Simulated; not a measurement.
# Al2O3: the cost of one run

Computed with an electronic-structure code (DFT PBEsol, scalar-relativistic, plane waves, PAW, unless a step's input says otherwise).

## Step 1: The starting structure

Symmetry: P-3m1, No. 164, trigonal system. Conventional cell: a = 2.989 Å, b = 2.989 Å, c = 7.973 Å, α = 90.00°, β = 90.00°, γ = 120.00°. Al (site symmetry 3m) is surrounded by 4 O at 1.67 to 1.82 Å. Around O (site symmetry 3m) lie 3 Al at 1.82 Å. O (site symmetry -3m) has 2 Al at 1.67 Å as nearest neighbours.

Structure file:

```
CELL_PARAMETERS angstrom
2.98850 0.00000 0.00000
-1.49425 2.58812 0.00000
0.00000 0.00000 7.97264
ATOMIC_POSITIONS crystal
Al 0.00000 0.00000 0.29038
Al 0.00000 0.00000 0.70962
O 0.33333 0.66667 0.21585
O 0.66667 0.33333 0.78415
O 0.00000 0.00000 0.50000
```

It goes back to an entry of the Materials Project, which need not be the stable form.

This cell was relaxed beforehand with the same method: volume 12.33 Å³/atom, gap on the mesh 2.40 eV.

## Step 2: The reference cell

The reference gives a free energy of -2737.8626 eV, pressure 0.02 GPa, largest force 0.001 eV/Å and gap on the mesh 2.40 eV. It was computed beforehand with the settings of the runs below.

## Step 3: Breaking the symmetry

All atoms moved at random, sigma 0.05 Å a component. Displacements in the unstrained cell, with the mean shift removed:

```csv
atom,ux (Å),uy (Å),uz (Å)
Al1,0.071,0.067,-0.028
Al2,-0.007,-0.023,-0.029
O3,0.027,0.005,0.033
O4,0.017,-0.047,0.020
O5,-0.107,-0.003,0.005
```

## Step 4: Single point of the disturbed structure

File input.yaml:

```yaml
crystal:
  lattice:
    - [2.9885025275, 0.0, 0.0]
    - [-1.4942512638, 2.5881191081, 0.0]
    - [0.0, 0.0, 7.9726373128]
  atoms:
    - { symbol: Al, position: [0.036752193, 0.0260462961, 0.2868140689] }
    - { symbol: Al, position: [-0.0067283593, -0.0086972564, 0.7059583833] }
    - { symbol: O, position: [0.3431825193, 0.6685334512, 0.2199322699] }
    - { symbol: O, position: [0.6633579162, 0.3153289239, 0.7866066234] }
    - { symbol: O, position: [-0.0365642692, -0.0012114148, 0.5006886545] }
basis:
  ecutwfc: 420
kpoints:
  mp_grid: { grid: [12, 12, 4] }
hamiltonian:
  xc: pbesol
scf:
  occupations: { method: gaussian, width: 0.05 }
output:
  forces: true
  stress: true
  eigenvalues: true
```

Launch:

```
$ dft run input.yaml --threads 1 --pin off --max-ram 2560MiB --backend cpu --events-out ev --progress --plain --runs-dir out
```

What time and memory should one allow on 1 thread of Arm Neoverse V2, shared host?

About 27 s, with a peak of 0.55 GiB.
